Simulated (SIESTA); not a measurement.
Runs of SIESTA 5.4.2 on MnCo. The structure is cubic, space group Pm-3m (No. 221). The conventional cell has a = 2.854 Å, b = 2.854 Å, c = 2.854 Å, α = 90.00°, β = 90.00°, γ = 90.00°. Co (site symmetry m-3m) is surrounded by 8 Mn at 2.47 Å. Around Mn (site symmetry m-3m) lie 8 Co at 2.47 Å. The cell comes from a database or a generator and needn't be the stable form of this composition.

```csv
task,level,potentials or basis,cell,k mesh,gap on the mesh (eV),pressure (GPa),moment (μB),V0 of scaled cells (Å³/atom),B0 (GPa)
equation of state,PBEsol,"PseudoDojo 0.4 standard (PBEsol files), DZP (energy shift 0.003 Ry; two zetas on semicore shells)",as given,7 × 7 × 7,-,-,-,11.06,247
single point,PBEsol,"PseudoDojo 0.4 standard (PBEsol files), DZP (energy shift 0.003 Ry; two zetas on semicore shells)","atoms moved at random, drawn with an rms of 0.05 Å",9 × 9 × 9,none,-10.5,4.02,-,-
single point,PBEsol,"PseudoDojo 0.4 standard (PBEsol files), DZP (energy shift 0.003 Ry; two zetas on semicore shells)",as given,9 × 9 × 9,none,-10.4,4.02,-,-
band structure,LDA,"PseudoDojo 0.4 standard (LDA files), DZP (energy shift 0.003 Ry; two zetas on semicore shells)",as given,9 × 9 × 9,none,(a),4.00,-,-
band structure,PBEsol,"PseudoDojo 0.4 standard (PBEsol files), DZP (energy shift 0.003 Ry; two zetas on semicore shells)",as given,9 × 9 × 9,none,-10.4,4.02,-,-
equation of state,PBEsol,"PseudoDojo 0.4 standard (PBEsol files), DZP (energy shift 0.003 Ry; two zetas on semicore shells)",as given,9 × 9 × 9,-,-,-,11.06,243
```

Alike in all rows: spin collinear, ferromagnetic start; smearing fermi-dirac 0.05 eV; grid cutoff 800 Ry; energy shift 0.003 Ry.

Task: Fill in the values left out.

Result: (a) -18.2.

Caveats: short orbitals over semicore shells can move pressures by several GPa; the basis of atomic orbitals isn't converged, which shifts pressures, moduli and gaps.

A gap of «none» marks a metal or a gap under the smearing width.

Wall-clock times with 2 atoms in the input: PBEsol band structure, 91 s; PBEsol single point (2 runs), 90 to 94 s each; LDA band structure, 2 min; PBEsol equation of state (2 runs), 10 to 18 min each. They ran on one thread of various Arm Neoverse and Intel Xeon processors. Each time covers all that its run computed. The hosts were shared with other jobs.
